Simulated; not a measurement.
# AlGeH₂ (quartet): wave-function methods side by side, cc-pVDZ

How much of the correlation energy of AlGeH₂ (quartet) does each wave-function method recover here?

Method: cc-pVDZ, core rule «outside noble gas», up to 19 orbitals frozen; program: unnamed code, Gaussian basis.

To be run: UHF; CCSD(T) on ROHF; CCSD(T) on UHF; BCCD(T) on ROHF; CISD as a restricted active space (open shells left free, so some higher excitations enter); CCSDT(Q) on ROHF; CCSDT(Q) on UHF; CASSCF and MRCISD+Q, 9 electrons in 10 orbitals; CASSCF and NEVPT4(SD), 9 electrons in 10 orbitals; CASSCF and NEVPT2, 9 electrons in 10 orbitals.

28 further runs of the same task are left out: 2 for a known fault of the program, 15 that didn't finish, 11 set aside as unsound or not needed. Runs told in other sessions of the task aren't counted.

## (1) What is computed

The geometry is a PBE0/def2-TZVP stationary point (not a proven minimum) of the parent state, kept for this charge and spin. No spin-orbit coupling is included. The filled d shell of Ge may be among the frozen orbitals whatever the setting's name suggests.

4 atoms, charge 0, spin multiplicity 4.

Atoms are counted from 1 here; the program's logs count them from 0.

Bond lengths: Ge1–Al2 2.351 Å, Ge1–H3 1.728 Å, Al2–H3 1.913 Å, Al2–H4 1.597 Å. Angles: Al2–Ge1–H3 53.3°, Ge1–Al2–H3 46.4°, Ge1–Al2–H4 161.9°, H3–Al2–H4 115.5°, Ge1–H3–Al2 80.3°.

In the tables R marks a restricted open-shell determinant and U an unrestricted one; 'valence' is the active space of 9 electrons in 10 orbitals; energies count from the table's Hartree-Fock row.

## (2) UHF

in.yaml reads:

```yaml
crystal:
  periodic: [false, false, false]
  atoms:
    - {symbol: Ge, position_ang: [0.000000, 0.003318, 0.673029]}
    - {symbol: Al, position_ang: [0.000000, -0.073496, -1.676950]}
    - {symbol: H, position_ang: [0.000000, 1.354593, -0.403542]}
    - {symbol: H, position_ang: [0.000000, 0.373709, -3.209907]}
basis:
  gaussian: {orbitals: cc-pVDZ}
magnetization: {spin_polarized: true, initial_magnetization: 3}
hamiltonian: {xc: hf}
output: {orbitals: {seedname: orbitals}}
```

Launch:

```bash
> dft run in.yaml --threads 1 --pin off --events-out ev --progress --plain --max-ram 2393MiB
```

Log:

```text
Functional definition: HF
  name "HF"
  cite "Fock, Z. Phys. 61, 126 (1930) doi:10.1007/BF01340294"
  parent pbe
  exchange = exact_x
  correlation = 0
596 factors; integrals over basis functions are off by at most 1.1e-3 eV
mean field evaluation 1: about -63082.6022 eV, gradient 6.9e0 eV
mean field evaluation 2: about -63082.6068 eV, gradient 6.9e0 eV
mean field evaluation 4: about -63083.5455 eV, gradient 1.0e0 eV
mean field evaluation 8: about -63083.5940 eV, gradient 2.0e-2 eV
mean field evaluation 16: about -63083.2922 eV, gradient 2.8e0 eV
mean field evaluation 32: about -63083.2834 eV, gradient 3.2e-1 eV
mean field evaluation 64: about -63083.5926 eV, gradient 1.4e-1 eV
mean field -63083.59399041 eV, -2318.2793195519 hartree, gradient 7.2e-6 eV, S^2 3.770515; 3 other end points of the search recorded, 0 dependent functions left out
reference -63083.59399041 eV, -2318.2793195519 hartree; 25, 22 occupied and 30, 33 virtual orbitals, 596 factors
Total energy: -63083.59399041 eV, -2318.2793195519 hartree
```

Wall time 2.2 s (1 thread of Arm Neoverse V1, shared host).

From the report: ⟨S²⟩ of the determinant 3.771 (pure quartet: 3.75).

## (3) CCSD(T) on ROHF

in.yaml: that of step 2 with these lines changed.

```diff
@@ -9,4 +9,4 @@
   gaussian: {orbitals: cc-pVDZ}
-magnetization: {spin_polarized: true, initial_magnetization: 3}
-hamiltonian: {xc: hf}
-output: {orbitals: {seedname: orbitals}}
+magnetization: {spin_polarized: false, initial_magnetization: 3}
+correlation: {method: ccsd_t, electrons: outside_noble_gas}
+output: {forces: true}
```

The command is unchanged.

Log, shortened:

```text
Functional definition: HF
  name "HF"
  cite "Fock, Z. Phys. 61, 126 (1930) doi:10.1007/BF01340294"
  parent pbe
[...]
596 factors; integrals over basis functions are off by at most 1.1e-3 eV
[...]
mean field -63083.46324736 eV, -2318.2745148334 hartree, gradient 7.7e-6 eV, S^2 3.750000; 9 other end points of the search recorded, 0 dependent functions left out
[...]
determinant -63083.46324736 eV, -2318.2745148334 hartree, with singles and doubles -63087.65692975 eV, -2318.4286298187 hartree
determinant -63082.99421219 eV, -2318.2572781089 hartree, with singles and doubles -63087.23577718 eV, -2318.4131527472 hartree
determinant -63081.67606521 eV, -2318.2088371006 hartree, with singles and doubles -63086.19712988 eV, -2318.3749831629 hartree
determinant -63080.92061527 eV, -2318.1810748276 hartree, with singles and doubles -63085.42366710 eV, -2318.3465589300 hartree
[...]
19 core orbitals not correlated: weight in the atoms' cores, before any rotation towards them, 1.000 or more for the frozen orbitals, at most 0.000 for the correlated occupied ones
reference -63083.46324736 eV, -2318.2745148334 hartree; 6, 3 occupied and 30, 33 virtual orbitals, 596 factors
second order -3.25251586 eV of doubles, -0.06645551 eV of singles
cycle   1  -4.19432850 eV  change    7.0e-7 eV  update   2.6e-6
[...]
cycle   6  -4.19432960 eV  change    1.7e-7 eV  update   1.5e-7
perturbative correction -0.13677363 eV, -0.0050263381 hartree
[...]
Total energy: -63087.79435059 eV, -2318.4336799412 hartree
Atom 0 at     0.000000     0.003318     0.673029 Å, force     0.000000     0.507016     2.678979 eV/Å
Atom 1 at     0.000000    -0.073496    -1.676950 Å, force    -0.000000    -1.149357    -2.118066 eV/Å
Atom 2 at     0.000000     1.354593    -0.403542 Å, force     0.000000    -0.292531    -0.580179 eV/Å
Atom 3 at     0.000000     0.373709    -3.209907 Å, force     0.000000     0.934871     0.019265 eV/Å
Dipole moment:     0.000000     0.181197     0.146499 e Å
```

It took 12 s on 1 thread of Arm Neoverse V1, shared host.

From the report: correlation -4.3311 eV; T1 0.026; largest double amplitude 0.05.

## (4) CCSD(T) on UHF

in.yaml: that of step 3 with these lines changed.

```diff
@@ -9,3 +9,3 @@
   gaussian: {orbitals: cc-pVDZ}
-magnetization: {spin_polarized: false, initial_magnetization: 3}
+magnetization: {spin_polarized: true, initial_magnetization: 3}
 correlation: {method: ccsd_t, electrons: outside_noble_gas}
```

The command is unchanged.

Log, shortened:

```text
Functional definition: HF
  name "HF"
  cite "Fock, Z. Phys. 61, 126 (1930) doi:10.1007/BF01340294"
  parent pbe
[...]
596 factors; integrals over basis functions are off by at most 1.1e-3 eV
[...]
mean field -63083.59399041 eV, -2318.2793195519 hartree, gradient 3.3e-6 eV, S^2 3.770515; 12 other end points of the search recorded, 0 dependent functions left out
determinant -63083.59399041 eV, -2318.2793195519 hartree, with singles and doubles -63087.66760680 eV, -2318.4290221930 hartree
determinant -63083.21707340 eV, -2318.2654681070 hartree, with singles and doubles -63087.24543014 eV, -2318.4135074870 hartree
determinant -63081.92710670 eV, -2318.2180627053 hartree, with singles and doubles -63086.21439672 eV, -2318.3756177075 hartree
determinant -63081.17742013 eV, -2318.1905122321 hartree, with singles and doubles -63085.42419736 eV, -2318.3465784167 hartree
[...]
19 core orbitals not correlated: weight in the atoms' cores, before any rotation towards them, 1.000 or more for the frozen orbitals, at most 0.000 for the correlated occupied ones
reference -63083.59399041 eV, -2318.2793195519 hartree; 6, 3 occupied and 30, 33 virtual orbitals, 596 factors
second order -3.16688478 eV of doubles, -0.00000000 eV of singles
cycle   1  -4.07466460 eV  change   -3.0e-7 eV  update   2.6e-6
[...]
cycle   6  -4.07466573 eV  change    5.0e-8 eV  update   1.3e-7
perturbative correction -0.13291944 eV, -0.0048846992 hartree
[...]
Total energy: -63087.80157558 eV, -2318.4339454548 hartree
Atom 0 at     0.000000     0.003318     0.673029 Å, force     0.000000     0.506838     2.673550 eV/Å
Atom 1 at     0.000000    -0.073496    -1.676950 Å, force     0.000000    -1.150989    -2.111021 eV/Å
Atom 2 at     0.000000     1.354593    -0.403542 Å, force     0.000000    -0.291688    -0.579864 eV/Å
Atom 3 at     0.000000     0.373709    -3.209907 Å, force    -0.000000     0.935839     0.017336 eV/Å
Dipole moment:    -0.000000     0.181404     0.145479 e Å
```

It took 14 s on 1 thread of Arm Neoverse V1, shared host.

From the report: ⟨S²⟩ of the determinant 3.771 (pure quartet: 3.75); correlation -4.2076 eV; T1 0.028; largest double amplitude 0.05.

## (5) BCCD(T) on ROHF

in.yaml: that of step 4 with these lines changed.

```diff
@@ -9,4 +9,3 @@
   gaussian: {orbitals: cc-pVDZ}
-magnetization: {spin_polarized: true, initial_magnetization: 3}
-correlation: {method: ccsd_t, electrons: outside_noble_gas}
-output: {forces: true}
+magnetization: {spin_polarized: false, initial_magnetization: 3}
+correlation: {method: bccd_t, electrons: outside_noble_gas}
```

Same command.

Log, shortened:

```text
Functional definition: HF
  name "HF"
  cite "Fock, Z. Phys. 61, 126 (1930) doi:10.1007/BF01340294"
  parent pbe
[...]
596 factors; integrals over basis functions are off by at most 1.1e-3 eV
[...]
mean field -63083.46324736 eV, -2318.2745148334 hartree, gradient 7.7e-6 eV, S^2 3.750000; 9 other end points of the search recorded, 0 dependent functions left out
[...]
determinant -63083.46324736 eV, -2318.2745148334 hartree, with singles and doubles -63087.65692975 eV, -2318.4286298187 hartree
determinant -63082.99421219 eV, -2318.2572781089 hartree, with singles and doubles -63087.23577718 eV, -2318.4131527472 hartree
determinant -63081.67606521 eV, -2318.2088371006 hartree, with singles and doubles -63086.19712988 eV, -2318.3749831629 hartree
determinant -63080.92061527 eV, -2318.1810748276 hartree, with singles and doubles -63085.42366710 eV, -2318.3465589300 hartree
determinant -63080.69677203 eV, -2318.1728487403 hartree, with singles and doubles -63085.17137485 eV, -2318.3372873609 hartree
determinant -63083.46324736 eV, -2318.2745148334 hartree, with singles and doubles -63087.65757656 eV, -2318.4286535885 hartree
determinant -63082.99421219 eV, -2318.2572781089 hartree, with singles and doubles -63087.23636610 eV, -2318.4131743896 hartree
19 core orbitals not correlated: weight in the atoms' cores, before any rotation towards them, 1.000 or more for the frozen orbitals, at most 0.000 for the correlated occupied ones
reference -63083.46324736 eV, -2318.2745148334 hartree; 6, 3 occupied and 30, 33 virtual orbitals, 596 factors
second order -3.25251586 eV of doubles, -0.06645551 eV of singles
cycle   1  -4.19255960 eV  change    1.8e-3 eV  update   6.2e-3
[...]
cycle  11  -4.18953495 eV  change   -1.3e-7 eV  update   6.1e-6
perturbative correction -0.14164481 eV, -0.0052053508 hartree
Total energy: -63087.79442712 eV, -2318.4336827539 hartree
```

Wall time 9.5 s (1 thread of Arm Neoverse V1, shared host).

From the report: correlation -4.3312 eV; largest double amplitude 0.05.

## (6) CISD as a restricted active space (open shells left free, so some higher excitations enter)

in.yaml: that of step 5 with these lines changed.

```diff
@@ -10,2 +10,2 @@
 magnetization: {spin_polarized: false, initial_magnetization: 3}
-correlation: {method: bccd_t, electrons: outside_noble_gas}
+correlation: {active_space: {ras: {orbitals: [3, 3, 30], electrons: 9, max_holes: 2, max_particles: 2}, fixed_orbitals: true}}
```

Launched as before.

Log:

```text
Functional definition: HF
  name "HF"
  cite "Fock, Z. Phys. 61, 126 (1930) doi:10.1007/BF01340294"
  parent pbe
  exchange = exact_x
  correlation = 0
596 factors; integrals over basis functions are off by at most 1.1e-3 eV
mean field evaluation 1: about -63082.5054 eV, gradient 7.8e0 eV
mean field evaluation 2: about -63082.5091 eV, gradient 7.8e0 eV
mean field evaluation 4: about -63083.4425 eV, gradient 9.8e-1 eV
mean field evaluation 8: about -63083.4632 eV, gradient 5.5e-3 eV
mean field evaluation 16: about -63082.9942 eV, gradient 1.0e-4 eV
mean field evaluation 32: about -63083.3786 eV, gradient 7.2e-1 eV
mean field -63083.46324736 eV, -2318.2745148334 hartree, gradient 7.7e-6 eV, S^2 3.750000; 6 other end points of the search recorded, 0 dependent functions left out
reference -63083.46324736 eV, -2318.2745148334 hartree; 25, 22 occupied and 30, 33 virtual orbitals, 596 factors
state -63087.40558780 eV, -2318.4193931723 hartree
Total energy: -63087.40558780 eV, -2318.4193931723 hartree
```

It took 4.9 s on 1 thread of Arm Neoverse V1, shared host.

From the report: 56,701 determinants.

## (7) CCSDT(Q) on ROHF

in.yaml: that of step 6 with these lines changed.

```diff
@@ -10,2 +10,2 @@
 magnetization: {spin_polarized: false, initial_magnetization: 3}
-correlation: {active_space: {ras: {orbitals: [3, 3, 30], electrons: 9, max_holes: 2, max_particles: 2}, fixed_orbitals: true}}
+correlation: {method: ccsdt_q, electrons: outside_noble_gas}
```

Same command.

Log, shortened:

```text
Functional definition: HF
  name "HF"
  cite "Fock, Z. Phys. 61, 126 (1930) doi:10.1007/BF01340294"
  parent pbe
[...]
1072 factors; integrals over basis functions are off by at most 1.4e-7 eV
[...]
mean field -63083.46332749 eV, -2318.2745177782 hartree, gradient 7.6e-6 eV, S^2 3.750000; 10 other end points of the search recorded, 0 dependent functions left out
[...]
determinant -63083.46332749 eV, -2318.2745177782 hartree, with singles and doubles -63087.65700989 eV, -2318.4286327638 hartree
determinant -63082.99430108 eV, -2318.2572813755 hartree, with singles and doubles -63087.23586061 eV, -2318.4131558130 hartree
determinant -63081.67614529 eV, -2318.2088400434 hartree, with singles and doubles -63086.19723275 eV, -2318.3749869433 hartree
determinant -63080.92068343 eV, -2318.1810773322 hartree, with singles and doubles -63085.42374131 eV, -2318.3465616572 hartree
[...]
determinant -63080.35952621 eV, -2318.1604551849 hartree, with singles and doubles -63084.80930382 eV, -2318.3239814959 hartree
determinant -63083.46332749 eV, -2318.2745177782 hartree, with singles and doubles -63087.65765663 eV, -2318.4286565309 hartree
determinant -63082.99430108 eV, -2318.2572813755 hartree, with singles and doubles -63087.23644963 eV, -2318.4131774592 hartree
[...]
19 core orbitals not correlated: weight in the atoms' cores, before any rotation towards them, 1.000 or more for the frozen orbitals, at most 0.000 for the correlated occupied ones
reference -63083.46332749 eV, -2318.2745177782 hartree; 6, 3 occupied and 30, 33 virtual orbitals, 1072 factors
second order -3.25254231 eV of doubles, -0.06645573 eV of singles
cycle   1  -3.93317328 eV  change   -6.1e-1 eV  update   8.0e-2
[...]
cycle  21  -4.36782685 eV  change    7.3e-7 eV  update   6.7e-7
perturbative correction -0.00674401 eV, -0.0002478379 hartree
Total energy: -63087.83789836 eV, -2318.4352802923 hartree
```

It took 29 s on 1 thread of Arm Neoverse V1, shared host; peak memory 0.3 GiB.

From the report: correlation -4.3746 eV; T1 0.028; largest double amplitude 0.06.

(Part 1 of 2 ends here.)
